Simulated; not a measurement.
This script for a table of trends of isostructural ZrSc, YZr, LuZr with the program through its Python package holds a mistake.

Script `zrsc.py`:
```python
import warnings

import dft as az
import numpy as np
from tabulate import tabulate

PHASES = {
    "ZrSc": (
        [[3.282846, 0.0, 0.0], [-1.641423, 2.843028, 0.0], [0.0, 0.0, 5.155005]],
        [
            ("Zr", [2 / 3, 1 / 3, 0.0]),
            ("Sc", [0.0, 0.0, 0.5]),
        ],
    ),
    "YZr": (
        [[3.423583, 0.0, 0.0], [-1.711792, 2.96491, 0.0], [0.0, 0.0, 5.402587]],
        [
            ("Y", [2 / 3, 1 / 3, 0.5]),
            ("Zr", [1 / 3, 2 / 3, 0.0]),
        ],
    ),
    "LuZr": (
        [[3.371732, 0.0, 0.0], [-1.685866, 2.920005, 0.0], [0.0, 0.0, 5.261472]],
        [
            ("Lu", [0.0, 0.0, 0.0]),
            ("Zr", [1 / 3, 2 / 3, 0.5]),
        ],
    ),
}


def build(vectors, sites):
    crystal = az.Crystal(lattice=az.Lattice(vectors))
    for symbol, position in sites:
        crystal = crystal.atom(symbol, position)
    return crystal


def ground_state(name, crystal):
    calc = (
        crystal.calculation()
        .functional(az.Functional.PBESOL)
        .basis(18 * az.Ha)
        .scf(tolerance=1e-10)
        .kpoints(spacing=0.15)
        .occupations("fermi_dirac", width=0.05)
        .stress()
        .band_table()
    )
    calc = calc.relax(force_tolerance=0.01, max_steps=30, cell=True)
    return calc.run(threads=1, backend="cpu")


def volume_per_atom(outcome):
    return abs(np.linalg.det(outcome.lattice.cell_ang)) / len(outcome.lattice.sites)


def main() -> None:
    warnings.simplefilter("ignore")

    phases = {name: build(*cell) for name, cell in PHASES.items()}

    done = {}
    for name, crystal in phases.items():
        try:
            done[name] = ground_state(name, crystal)
        except az.NonConvergedError as error:
            print(name, "did not converge:", str(error)[:120])

    rows = [(name, volume_per_atom(o)) for name, o in done.items()]
    print(tabulate(rows, headers=["compound", "V (A^3/atom)"], floatfmt=".4f", tablefmt="rst"))


if __name__ == "__main__":
    main()
```

Output of `python zrsc.py`:
```text
Traceback (most recent call last):
  File "zrsc.py", line 75, in <module>
    main()
    ~~~~^^
  File "zrsc.py", line 61, in main
    phases = {name: build(*cell) for name, cell in PHASES.items()}
                    ~~~~~^^^^^^^
  File "zrsc.py", line 33, in build
    crystal = az.Crystal(lattice=az.Lattice(vectors))
                                 ~~~~~~~~~~^^^^^^^^^
TypeError: Lattice.__init__() takes 1 positional argument but 2 were given
```

Find the fault and give the corrected script.

The fault: a lattice is made by Lattice.of, not by the class itself. The change:

```diff
--- before
+++ after
@@ -32,3 +32,3 @@
 def build(vectors, sites):
-    crystal = az.Crystal(lattice=az.Lattice(vectors))
+    crystal = az.Crystal(lattice=az.Lattice.of(vectors))
     for symbol, position in sites:
```

After the fix:

```console
$ python zrsc.py
==========  ==============
compound      V (A^3/atom)
==========  ==============
ZrSc               22.8476
YZr                26.0457
LuZr               24.5968
==========  ==============
```

What to keep in mind:
- No spin polarisation was allowed.
- The cells come from databases of deposited and of computed structures, and not all need be stable phases.
- Members taken from a database of computed cells needn't be known phases.
- Finished in 4 min on 1 thread of Arm Neoverse V2, on a shared host, peak memory 0.63 GiB.
